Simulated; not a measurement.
# Hf: single points about a listed cell, part 2 of 2

How do energy, forces, pressure and gap of Hf change under random distortions, swapped elements? Each case is one self-consistent run.

DFT PBE, scalar-relativistic, plane waves, PAW. Earlier steps stand in the parts before.

### Step 7. Substitution of an element, cell strained: Hf → Ti, first probe

The change: Ti takes all sites of Hf, and lengths are scaled by 0.949 as a first guess of the size; strain xx, yy, zz, yz, xz, xy = +3.4, +3.4, +3.4, +0.0, +0.0, +0.0 %.

input.yaml

```yaml
crystal:
  lattice:
    - [-1.7707790566, 1.7707790566, 1.7707790566]
    - [1.7707790566, -1.7707790566, 1.7707790566]
    - [1.7707790566, 1.7707790566, -1.7707790566]
  atoms:
    - { symbol: Ti, position: [0.0, 0.0, 0.0] }
basis:
  ecutwfc: 420
kpoints:
  mp_grid: { grid: [8, 8, 8] }
hamiltonian:
  xc: pbe
scf:
  occupations: { method: gaussian, width: 0.1 }
output:
  forces: true
  stress: true
  eigenvalues: true
```

Command:

```sh
$ dft run input.yaml --threads 1 --pin off --max-ram 1331MiB --backend cpu --events-out ev --progress --plain --runs-dir out
```

Standard output:

```text
Warning: RAYON_NUM_THREADS=1 ignored (pool sized by the plan → 1); use --threads N
Engine: dft, x86_64-unknown-linux-gnu
Pseudopotentials: kind: paw
Pseudopotential: Ti, paw, valence charge 12, recommended cutoff 420 eV (normal), Ti.paw
Functional definition: PBE
  parameter kappa = 0.804
  parameter beta = 0.06672455060314922
  exchange = pbe_x(kappa = kappa, mu = beta*pi^2/3)
  correlation = pbe_c(beta = beta)
Crystal: 1 atoms, lattice volume = 22.210 Å³
Basis set: ecut = 420 eV, 429 PW (Γ), exchange–correlation on 48×48×48 points (8 copies of the dense FFT grid, shifted against one another)
Bands: 10, of which v1, the nominal top of the filled ones, is band 6 counted from 1 (5 counted from 0)
Symmetry: 48 space group operations
Space group: Im-3m (ITA 229), of the structure as read, at distance tolerance 2.8e-5 Å
k-points: 29 of 512
Non-local potential: Ti, projectors of the file, l = 0: 3, l = 1: 2, l = 2: 3, l = 3: 1
PAW form: soft (Blöchl's): semilocal exchange-correlation on the pseudo side does not see the compensation charge
PAW one-centre angular grid: Ti, 590 points (default); XC on 64 Gauss nodes
Initial density: superposition of atomic densities (neutral atoms: chi_scale 0, normalization atom), corrected by the library's trained network
Initial wavefunctions: pseudopotential atomic-orbital guess
Functional: x = pbe(κ = 0.804, μ = 0.2195149727645171), c = pbe(β = 0.06672455060314922)
SCF iter   1: F=—  HF=-2499.237330 eV  |F-HF|=—  |Δ(HF+E_count)|=         —  Δρ=2.28e-3  dr2=1.20e-3  ethr=1.77e-3  ⟨swp⟩=4.4  Hψ=1554  notcnv=0
preconditioner: auto → none  [metal: Δε(μ)=0.024 eV  Ē_g=3.179 eV  σ=0.100 eV  W_gap=0.13  n_scr=0 (ndim 8)  ℏωp=15.8 eV  f_vac=0.000  D(μ)=3.73/eV (n_scr^D=54)]
SCF iter   2: F=—  HF=-2499.236892 eV  |F-HF|=—  |Δ(HF+E_count)|=   4.38e-4  Δρ=7.48e-4  dr2=8.68e-5  ethr=1.00e-5  ⟨swp⟩=1.0  Hψ=522  notcnv=0
SCF iter   3: F=—  HF=-2499.236911 eV  |F-HF|=—  |Δ(HF+E_count)|=   1.83e-5  Δρ=1.76e-4  dr2=3.53e-6  ethr=7.23e-7  ⟨swp⟩=1.8  Hψ=321  notcnv=0
iter 4 did not close the SCF: its close was put off for the readings that it lacked (scf_convergence_deferred on its scf_iter line)
SCF iter   4: F=-2499.236913 eV  HF=-2499.236913 eV  |F-HF|=5.22e-9  |Δ(HF+E_count)|=   2.39e-6  Δρ=1.65e-5  dr2=3.71e-8  ethr=2.95e-8  ⟨swp⟩=2.0  Hψ=346  notcnv=0
iter 5 did not close the SCF: its close was put off for the readings that it lacked (scf_convergence_deferred on its scf_iter line)
SCF iter   5: F=-2499.236913 eV  HF=-2499.236913 eV  |F-HF|=3.42e-10  |Δ(HF+E_count)|=   2.28e-8  Δρ=1.42e-6  dr2=5.01e-10  ethr=3.09e-10  ⟨swp⟩=2.1  Hψ=380  notcnv=0
SCF iter   6: F=-2499.236913 eV  HF=-2499.236913 eV  |F-HF|=1.82e-12  |Δ(HF+E_count)|=  7.82e-11  Δρ=8.39e-8  dr2=2.90e-13  ethr=4.18e-12  ⟨swp⟩=1.2  Hψ=839  notcnv=0
SCF 1 converged in 6 iterations: F = -2499.236913 eV  dr2 = 2.90e-13
SCF converged after 6 iterations
Free energy (F): -2499.236913 eV
Harris-Foulkes:  -2499.236913 eV  (|F-HF|=1.82e-12)
Internal energy: -2499.218175 eV  (E = F + TS)
E sigma→0 (E₀):  -2499.227544 eV
Entropy (-TS):   -0.018738 eV (-18.738 meV/atom)
Fermi energy:    9.714650 eV
--- Per-component energies (eV) ---
  E_band       = -201.272454
  E_kinetic    = 267.207531
  E_local      = -946.194711  (includes V_loc(G=0)·N_el)
  E_nonlocal   = 8.393829
  E_hartree    = 379.302042
  E_xc         = -95.424298
  E_vxc        = -119.169361  (∫ρ·V_xc dr)
  E_paw        = -1047.134213  (= ΣΔE_a)
  E_vpaw       = -170.113947  (= ΣTr[D̂ρ^β])
  E_aug_tail   = 0.000115  (compensation charges beyond the density's cutoff)
  E_ewald      = -1065.368470
  E_smearing   = -0.018738  (= −TS)
  E_closure    = -0.000000  (closes the sum)
  Σ components = -2499.236913   (vs F -2499.236913, Δ=0.00e0)
--- Forces (eV/Å), atoms counted from 1 ---
  atom   1  Ti    -0.00000000    -0.00000000    -0.00000000
  max |Σ_I F_I| component: 6.16e-32 eV/Å
--- Stress (GPa, compression-positive) ---
      -17.131737       0.000000       0.000000
        0.000000     -17.131737      -0.000000
        0.000000       0.000000     -17.131737
  P = ⅓ Tr σ = -17.1317 GPa (-171.317 kbar)
--- Band table (eV; the first three rows and the last of 29) ---
  k-point 0: bands = ["-47.2875", "-23.3451", "-23.3451", "-23.3451", "4.3451", "10.4640", "10.4640", "10.4640", "11.7533", "11.7533"]
  k-point 1: bands = ["-47.2807", "-23.3891", "-23.3596", "-23.3451", "4.7693", "10.3044", "10.4014", "10.7380", "11.6047", "11.7661"]
  k-point 2: bands = ["-47.2643", "-23.4940", "-23.3943", "-23.3451", "5.9225", "9.9433", "10.0825", "11.4726", "11.5419", "11.8211"]
  k-point 28: bands = ["-47.2064", "-23.5557", "-23.5557", "-23.5557", "8.2796", "8.2796", "12.5515", "12.5515", "12.5515", "16.3468"]
```

Wall time 1.2 s (1 thread of an x86-64 CPU, shared host); peak memory 0.29 GiB.

### Step 8. Substitution of an element, cell strained: Hf → Ti

input.yaml, as its differences from that of step 7:

```diff
@@ -10,3 +10,3 @@
 kpoints:
-  mp_grid: { grid: [8, 8, 8] }
+  mp_grid: { grid: [16, 16, 16] }
 hamiltonian:
```

Command:

```sh
$ dft run input.yaml --threads 1 --pin off --max-ram 1331MiB --backend cpu --events-out ev --progress --plain --runs-dir out
```

Standard output:

```text
Warning: RAYON_NUM_THREADS=1 ignored (pool sized by the plan → 1); use --threads N
[... 8 set-up lines as earlier in the session ...]
Crystal: 1 atoms, lattice volume = 22.210 Å³
Basis set: ecut = 420 eV, 429 PW (Γ), exchange–correlation on 48×48×48 points (8 copies of the dense FFT grid, shifted against one another)
Bands: 10, of which v1, the nominal top of the filled ones, is band 6 counted from 1 (5 counted from 0)
[... 2 set-up lines as earlier in the session ...]
k-points: 145 of 4096
[... 6 set-up lines as earlier in the session ...]
SCF iter   1: F=—  HF=-2499.239785 eV  |F-HF|=—  |Δ(HF+E_count)|=         —  Δρ=1.59e-3  dr2=4.08e-4  ethr=1.77e-3  ⟨swp⟩=4.4  Hψ=7834  notcnv=0
preconditioner: auto → none  [metal: Δε(μ)=0.024 eV  Ē_g=3.182 eV  σ=0.100 eV  W_gap=0.14  n_scr=0 (ndim 8)  ℏωp=15.8 eV  f_vac=0.000  D(μ)=3.33/eV (n_scr^D=54)]
SCF iter   2: F=—  HF=-2499.239544 eV  |F-HF|=—  |Δ(HF+E_count)|=   2.40e-4  Δρ=6.82e-4  dr2=3.87e-5  ethr=3.40e-6  ⟨swp⟩=1.3  Hψ=2695  notcnv=0
SCF iter   3: F=—  HF=-2499.239576 eV  |F-HF|=—  |Δ(HF+E_count)|=   3.19e-5  Δρ=1.76e-4  dr2=2.84e-6  ethr=3.23e-7  ⟨swp⟩=1.8  Hψ=1657  notcnv=0
iter 4 did not close the SCF: its close was put off for the readings that it lacked (scf_convergence_deferred on its scf_iter line)
SCF iter   4: F=-2499.239579 eV  HF=-2499.239579 eV  |F-HF|=7.60e-9  |Δ(HF+E_count)|=   2.37e-6  Δρ=1.10e-5  dr2=1.05e-8  ethr=2.37e-8  ⟨swp⟩=2.0  Hψ=1726  notcnv=0
iter 5 did not close the SCF: its close was put off for the readings that it lacked (scf_convergence_deferred on its scf_iter line)
SCF iter   5: F=-2499.239579 eV  HF=-2499.239579 eV  |F-HF|=6.94e-10  |Δ(HF+E_count)|=   1.02e-8  Δρ=1.97e-6  dr2=9.47e-10  ethr=8.78e-11  ⟨swp⟩=2.4  Hψ=2205  notcnv=0
SCF iter   6: F=-2499.239579 eV  HF=-2499.239579 eV  |F-HF|=9.09e-13  |Δ(HF+E_count)|=  1.64e-10  Δρ=1.90e-7  dr2=6.44e-12  ethr=7.89e-12  ⟨swp⟩=1.3  Hψ=3926  notcnv=0
SCF 1 converged in 6 iterations: F = -2499.239579 eV  dr2 = 6.44e-12
SCF converged after 6 iterations
Free energy (F): -2499.239579 eV
Harris-Foulkes:  -2499.239579 eV  (|F-HF|=9.09e-13)
Internal energy: -2499.222939 eV  (E = F + TS)
E sigma→0 (E₀):  -2499.231259 eV
Entropy (-TS):   -0.016639 eV (-16.639 meV/atom)
Fermi energy:    9.697768 eV
--- Per-component energies (eV) ---
  E_band       = -201.438030
  E_kinetic    = 267.146751
  E_local      = -945.939147  (includes V_loc(G=0)·N_el)
  E_nonlocal   = 8.345210
  E_hartree    = 379.118047
  E_xc         = -95.421265
  E_vxc        = -119.165047  (∫ρ·V_xc dr)
  E_paw        = -1047.104182  (= ΣΔE_a)
  E_vpaw       = -170.062103  (= ΣTr[D̂ρ^β])
  E_aug_tail   = 0.000115  (compensation charges beyond the density's cutoff)
  E_ewald      = -1065.368470
  E_smearing   = -0.016639  (= −TS)
  E_closure    = 0.000000  (closes the sum)
  Σ components = -2499.239579   (vs F -2499.239579, Δ=0.00e0)
--- Forces (eV/Å), atoms counted from 1 ---
  atom   1  Ti    -0.00000000    -0.00000000     0.00000000
  max |Σ_I F_I| component: 6.57e-32 eV/Å
--- Stress (GPa, compression-positive) ---
      -17.069616      -0.000000      -0.000000
       -0.000000     -17.069616      -0.000000
       -0.000000       0.000000     -17.069616
  P = ⅓ Tr σ = -17.0696 GPa (-170.696 kbar)
--- Band table (eV; the first three rows and the last of 145) ---
  k-point 0: bands = ["-47.3055", "-23.3621", "-23.3621", "-23.3621", "4.3442", "10.4521", "10.4521", "10.4521", "11.7404", "11.7404"]
  k-point 1: bands = ["-47.3038", "-23.3736", "-23.3659", "-23.3621", "4.4519", "10.4101", "10.4412", "10.5218", "11.6939", "11.7432"]
  k-point 2: bands = ["-47.2987", "-23.4060", "-23.3765", "-23.3621", "4.7684", "10.2928", "10.3898", "10.7259", "11.5921", "11.7532"]
  k-point 144: bands = ["-47.2245", "-23.5725", "-23.5725", "-23.5725", "8.2726", "8.2726", "12.5370", "12.5370", "12.5370", "16.3448"]
```

Run time: 3.5 s. Hardware: 1 thread of an x86-64 CPU, shared host; peak memory 0.34 GiB.

### Step 9. A run with other settings

input.yaml, as its differences from that of step 8:

```diff
@@ -14,6 +14,7 @@
 scf:
-  occupations: { method: gaussian, width: 0.1 }
+  occupations: { method: fermi_dirac, width: 5.0 }
+  max_iter: 60
 output:
   forces: true
+  eigenvalues: true
   stress: true
-  eigenvalues: true
```

Command:

```sh
$ dft run input.yaml --threads 1 --pin off --max-ram 1331MiB --backend cpu --events-out ev --progress --plain --runs-dir out
```

Standard output:

```text
Warning: RAYON_NUM_THREADS=1 ignored (pool sized by the plan → 1); use --threads N
band count auto-derived: 48 (N_el = 12.0; filled up to band 6; 10 by the electrons, moments and atoms)
[... 8 set-up lines as earlier in the session ...]
Crystal: 1 atoms, lattice volume = 22.210 Å³
Basis set: ecut = 420 eV, 429 PW (Γ), exchange–correlation on 48×48×48 points (8 copies of the dense FFT grid, shifted against one another)
Bands: 48, of which v1, the nominal top of the filled ones, is band 6 counted from 1 (5 counted from 0)
[... 2 set-up lines as earlier in the session ...]
k-points: 145 of 4096
[... 6 set-up lines as earlier in the session ...]
SCF iter   1: F=—  HF=-2532.584825 eV  |F-HF|=—  |Δ(HF+E_count)|=         —  Δρ=8.81e-2  dr2=2.02e0  ethr=1.77e-3  ⟨swp⟩=4.9  Hψ=26069  notcnv=0
preconditioner: auto → none  [metal: Δε(μ)=0.076 eV  Ē_g=43.932 eV  σ=5.000 eV  W_gap=0.00  n_scr=0 (ndim 8)  ℏωp=15.8 eV  f_vac=0.000  D(μ)=0.57/eV (n_scr^D=0)]
SCF iter   2: F=—  HF=-2531.931155 eV  |F-HF|=—  |Δ(HF+E_count)|=   6.54e-1  Δρ=3.09e-2  dr2=1.18e-1  ethr=1.77e-3  ⟨swp⟩=2.5  Hψ=12412  notcnv=0
SCF iter   3: F=—  HF=-2531.878343 eV  |F-HF|=—  |Δ(HF+E_count)|=   5.28e-2  Δρ=7.30e-3  dr2=7.66e-3  ethr=9.81e-4  ⟨swp⟩=1.0  Hψ=6960  notcnv=0
SCF iter   4: F=—  HF=-2531.875818 eV  |F-HF|=—  |Δ(HF+E_count)|=   2.53e-3  Δρ=3.72e-4  dr2=2.52e-5  ethr=6.39e-5  ⟨swp⟩=1.0  Hψ=6976  notcnv=0
SCF iter   5: F=—  HF=-2531.875816 eV  |F-HF|=—  |Δ(HF+E_count)|=   2.51e-6  Δρ=7.16e-5  dr2=5.94e-7  ethr=2.10e-7  ⟨swp⟩=1.2  Hψ=7036  notcnv=0
SCF iter   6: F=-2531.875815 eV  HF=-2531.875815 eV  |F-HF|=5.07e-10  |Δ(HF+E_count)|=   4.79e-8  Δρ=2.90e-6  dr2=6.10e-10  ethr=8.33e-10  ⟨swp⟩=6.4  Hψ=27387  notcnv=0
SCF 1 converged in 6 iterations: F = -2531.875815 eV  dr2 = 6.10e-10
SCF converged after 6 iterations
Free energy (F): -2531.875815 eV
Harris-Foulkes:  -2531.875815 eV  (|F-HF|=5.07e-10)
Internal energy: -2486.120802 eV  (E = F + TS)
E sigma→0 (E₀):  -2508.998309 eV
Entropy (-TS):   -45.755013 eV (-45755.013 meV/atom)
Fermi energy:    7.284119 eV
--- Per-component energies (eV) ---
  E_band       = -166.154869
  E_kinetic    = 282.703736
  E_local      = -977.956732  (includes V_loc(G=0)·N_el)
  E_nonlocal   = 18.043351
  E_hartree    = 402.945850
  E_xc         = -95.065513
  E_vxc        = -118.711832  (∫ρ·V_xc dr)
  E_paw        = -1051.423145  (= ΣΔE_a)
  E_vpaw       = -176.125485  (= ΣTr[D̂ρ^β])
  E_aug_tail   = 0.000119  (compensation charges beyond the density's cutoff)
  E_ewald      = -1065.368470
  E_smearing   = -45.755013  (= −TS)
  E_closure    = -0.000000  (closes the sum)
  Σ components = -2531.875815   (vs F -2531.875815, Δ=0.00e0)
--- Forces (eV/Å), atoms counted from 1 ---
  atom   1  Ti    -0.00000000    -0.00000000     0.00000000
  max |Σ_I F_I| component: 7.19e-32 eV/Å
--- Stress (GPa, compression-positive) ---
       63.435732       0.000000      -0.000000
        0.000000      63.435732      -0.000000
        0.000000      -0.000000      63.435732
  P = ⅓ Tr σ = 63.4357 GPa (634.357 kbar)
--- Band table (eV; the first three rows and the last of 145) ---
  k-point 0: bands = ["-44.8559", "-21.0639", "-21.0639", "-21.0639", "4.4681", "11.9824", "11.9824", "11.9824", "13.4400", "13.4400", "25.3330", "25.3330", "25.3330", "30.0912", "30.0912", "31.8713", "31.8713", "31.8713", "32.9370", "32.9370", "32.9370", "41.7197", "49.6834", "49.6834", "49.6835", "54.2118", "54.2118", "58.7266", "60.8614", "67.4360", "67.4360", "67.4360", "68.3948", "68.3948", "68.3949", "71.1850", "71.1850", "71.1850", "71.2160", "71.2160", "71.2160", "72.6682", "72.6682", "78.1728", "78.1728", "79.6650", "79.6650", "79.6650"]
  k-point 1: bands = ["-44.8538", "-21.0776", "-21.0683", "-21.0639", "4.5777", "11.9275", "11.9605", "12.0613", "13.3757", "13.4428", "25.1185", "25.3094", "25.4312", "29.4226", "30.0127", "30.8444", "31.1493", "32.8295", "33.0598", "33.9425", "33.9726", "41.9856", "48.9300", "49.2140", "49.8361", "54.3996", "54.8947", "59.2991", "60.6056", "65.7160", "66.0469", "66.6286", "66.6382", "67.9574", "68.3280", "69.6995", "70.5681", "71.7207", "71.8362", "72.2489", "73.1664", "75.1306", "75.6087", "77.7178", "77.8564", "78.9967", "79.0598", "79.4648"]
  k-point 2: bands = ["-44.8479", "-21.1167", "-21.0808", "-21.0640", "4.9003", "11.7753", "11.8632", "12.2931", "13.2432", "13.4544", "24.4185", "25.0920", "25.6984", "28.7843", "29.2497", "29.4180", "31.3651", "33.4420", "34.4775", "35.2273", "35.3202", "42.7140", "47.3516", "48.3831", "50.2777", "54.6067", "56.0961", "59.7903", "60.8303", "62.3147", "63.6613", "63.9537", "65.2061", "68.0962", "68.4311", "68.8069", "70.2608", "72.8576", "73.0992", "73.4072", "75.0535", "75.8923", "77.8889", "77.9813", "78.2642", "78.9425", "79.1597", "80.4466"]
  k-point 144: bands = ["-44.7616", "-21.3114", "-21.3114", "-21.3114", "9.1344", "9.1344", "14.4653", "14.4653", "14.4653", "16.6030", "16.6030", "16.6030", "22.9776", "22.9776", "23.5488", "34.2254", "40.8023", "40.8023", "40.8023", "42.1102", "42.1102", "42.1102", "47.6577", "53.7514", "53.7514", "53.7514", "56.9573", "56.9573", "56.9573", "59.9475", "59.9475", "59.9475", "60.6759", "60.6759", "62.2495", "62.2495", "62.2495", "63.0515", "66.3213", "66.3213", "66.3213", "70.0615", "70.0615", "76.6435", "76.6435", "76.6435", "88.4707", "95.5834"]
```

It took 10 s on 1 thread of an x86-64 CPU, shared host; peak memory 0.4 GiB.

### Step 10. Can this result be trusted?

The program finished normally. It gives a pressure of 63 GPa, far from the sound run.

In the input, scf.occupations.method is fermi_dirac; scf.occupations.width is 5.0. A smearing of this width stands for electrons at many thousands of kelvin; it empties bonding states and fills antibonding ones. A Fermi-Dirac width of 5 eV is an electron temperature of 58000 K.

To undo it: set scf.occupations.method to gaussian and scf.occupations.width to 0.1.

| run | ending | energy change | pressure (GPa) | gap (eV) | force (eV/Å) | cycles | time |
| --- | --- | --- | --- | --- | --- | --- | --- |
| step 8 | converged | 0 | -17.1 | 0.00 | 0.00 | 6 | 3.5 s |
| altered | converged | -9.77 eV/atom (σ→0) | 63.4 | 0.00 | 0.00 | 6 | 10 s |

Changing the smearing moves the energy by -9.77 eV/atom (σ→0 values), and the pressure goes from -17.1 to 63.4 GPa. Cost: 10 s against 3.5 s.

### Step 11. A random distortion, cell strained

Against the listed cell: strain xx, yy, zz, yz, xz, xy = -1.9, -2.5, -5.2, -0.2, +0.9, -1.4 %.

input.yaml

```yaml
crystal:
  lattice:
    - [-1.7809574, 1.78317755, 1.6923319]
    - [1.8133752, -1.78974775, 1.7313199]
    - [1.7292983, 1.73808865, -1.6989021]
  atoms:
    - { symbol: Hf, position: [0.0, 0.0, 0.0] }
basis:
  ecutwfc: 420
kpoints:
  mp_grid: { grid: [14, 14, 14] }
hamiltonian:
  xc: pbe
scf:
  occupations: { method: gaussian, width: 0.1 }
output:
  forces: true
  stress: true
  eigenvalues: true
```

Command:

```sh
$ dft run input.yaml --threads 1 --pin off --max-ram 1331MiB --backend cpu --events-out ev --progress --plain --runs-dir out
```

Standard output:

```text
Warning: RAYON_NUM_THREADS=1 ignored (pool sized by the plan → 1); use --threads N
[... 8 set-up lines as earlier in the session ...]
Crystal: 1 atoms, lattice volume = 21.348 Å³
Basis set: ecut = 420 eV, 401 PW (Γ), exchange–correlation on 48×48×40 points (8 copies of the dense FFT grid, shifted against one another)
Bands: 17, of which v1, the nominal top of the filled ones, is band 13 counted from 1 (12 counted from 0)
[... 2 set-up lines as earlier in the session ...]
k-points: 1376 of 2744
[... 6 set-up lines as earlier in the session ...]
SCF iter   1: F=—  HF=-15721.172383 eV  |F-HF|=—  |Δ(HF+E_count)|=         —  Δρ=2.69e-3  dr2=6.95e-4  ethr=1.77e-3  ⟨swp⟩=5.2  Hψ=102152  notcnv=0
preconditioner: auto → Kerker (q_TF=auto, 2.819 Å⁻¹)  [metal: Δε(μ)=0.003 eV  Ē_g=18.559 eV  σ=0.100 eV  W_gap=0.02  n_scr=12 (ndim 8)  ℏωp=39.4 eV  f_vac=0.000  D(μ)=1.64/eV (n_scr^D=18)]
SCF iter   2: F=—  HF=-15721.172020 eV  |F-HF|=—  |Δ(HF+E_count)|=   3.63e-4  Δρ=1.56e-3  dr2=2.52e-4  ethr=2.67e-6  ⟨swp⟩=2.4  Hψ=50146  notcnv=0
SCF iter   3: F=—  HF=-15721.171952 eV  |F-HF|=—  |Δ(HF+E_count)|=   6.86e-5  Δρ=2.16e-4  dr2=6.97e-6  ethr=9.70e-7  ⟨swp⟩=2.5  Hψ=38394  notcnv=0
SCF iter   4: F=—  HF=-15721.171953 eV  |F-HF|=—  |Δ(HF+E_count)|=   9.29e-7  Δρ=1.18e-4  dr2=2.00e-6  ethr=2.68e-8  ⟨swp⟩=2.0  Hψ=39377  notcnv=0
SCF iter   5: F=—  HF=-15721.171952 eV  |F-HF|=—  |Δ(HF+E_count)|=   5.76e-7  Δρ=2.19e-5  dr2=8.00e-8  ethr=7.68e-9  ⟨swp⟩=2.0  Hψ=39262  notcnv=0
SCF iter   6: F=—  HF=-15721.171952 eV  |F-HF|=—  |Δ(HF+E_count)|=   2.63e-7  Δρ=7.00e-6  dr2=1.07e-8  ethr=3.08e-10  ⟨swp⟩=5.9  Hψ=102643  notcnv=0
SCF iter   7: F=-15721.171952 eV  HF=-15721.171952 eV  |F-HF|=1.70e-8  |Δ(HF+E_count)|=   7.21e-9  Δρ=2.79e-6  dr2=1.25e-9  ethr=4.13e-11  ⟨swp⟩=4.0  Hψ=74124  notcnv=0
SCF 1 converged in 7 iterations: F = -15721.171952 eV  dr2 = 1.25e-9
SCF converged after 7 iterations
Free energy (F): -15721.171952 eV
Harris-Foulkes:  -15721.171952 eV  (|F-HF|=1.70e-8)
Internal energy: -15721.163723 eV  (E = F + TS)
E sigma→0 (E₀):  -15721.167837 eV
Entropy (-TS):   -0.008229 eV (-8.229 meV/atom)
Fermi energy:    20.583598 eV
--- Per-component energies (eV) ---
  E_band       = 66.345691
  E_kinetic    = 426.527237
  E_local      = -4945.066492  (includes V_loc(G=0)·N_el)
  E_nonlocal   = -1244.240083
  E_hartree    = 2337.540166
  E_xc         = -300.791239
  E_vxc        = -267.131295  (∫ρ·V_xc dr)
  E_paw        = -6928.135611  (= ΣΔE_a)
  E_vpaw       = 1421.177912  (= ΣTr[D̂ρ^β])
  E_aug_tail   = -0.000001  (compensation charges beyond the density's cutoff)
  E_ewald      = -5066.997699
  E_smearing   = -0.008229  (= −TS)
  E_closure    = 0.000000  (closes the sum)
  Σ components = -15721.171952   (vs F -15721.171952, Δ=0.00e0)
--- Forces (eV/Å), atoms counted from 1 ---
  atom   1  Hf     0.00000000     0.00000000     0.00000000
  max |Σ_I F_I| component: 0.00e0 eV/Å
--- Stress (GPa, compression-positive) ---
        5.168104       1.836035      -1.086393
        1.836035       5.165583       0.252983
       -1.086393       0.252983       3.708956
  P = ⅓ Tr σ = 4.6809 GPa (46.809 kbar)
--- Band table (eV; the first three rows and the last of 1376) ---
  k-point 0: bands = ["-40.8277", "-9.0831", "-9.0502", "-9.0220", "9.2094", "9.2168", "9.2204", "9.2962", "9.3005", "9.3042", "9.3346", "13.4219", "21.8421", "22.0699", "22.5276", "24.8319", "25.3353"]
  k-point 1: bands = ["-40.8232", "-9.0874", "-9.0794", "-9.0591", "9.2127", "9.2191", "9.2226", "9.2952", "9.2974", "9.3027", "9.3305", "13.6236", "21.8485", "22.2502", "22.4006", "24.5537", "25.2971"]
  k-point 2: bands = ["-40.8105", "-9.2306", "-9.1171", "-9.0731", "9.2221", "9.2238", "9.2304", "9.2883", "9.2929", "9.2961", "9.3224", "14.1977", "21.7455", "22.0044", "22.8730", "24.0786", "25.2205"]
  k-point 1375: bands = ["-40.6800", "-9.7948", "-9.7062", "-9.6578", "9.1970", "9.2527", "9.2539", "9.2541", "9.3071", "9.3101", "9.3123", "17.7718", "17.8523", "27.3516", "27.7983", "27.8276", "28.0045"]
```

Wall time 55 s (1 thread of an x86-64 CPU, shared host); peak memory 0.72 GiB.

### Step 12. Results

The summary covers parts 1 to 2.

```
step                                                case  energy (meV/atom)  pressure (GPa)  largest force (eV/Å)  gap on the mesh (eV)
   3  substitution of an element, cell strained: Hf → Ti                n/a           -16.8                  0.00                  0.00
   4                  a random distortion, cell strained               +0.0            -2.7                  0.00                  0.00
   8  substitution of an element, cell strained: Hf → Ti                n/a           -17.1                  0.00                  0.00
  11                  a random distortion, cell strained               +9.1             4.7                  0.00                  0.00
```

Energies are counted from step 4, with the smearing taken to zero. Other atoms or functionals have another zero of energy (n/a). A gap of 0.00 means none on the mesh at this level.

With one atom in the cell, moving it shifts the whole crystal, so no force arises from that. The distorted cells of the listed formula and level show no gap on the mesh. Spin-orbit coupling is left out for Hf.
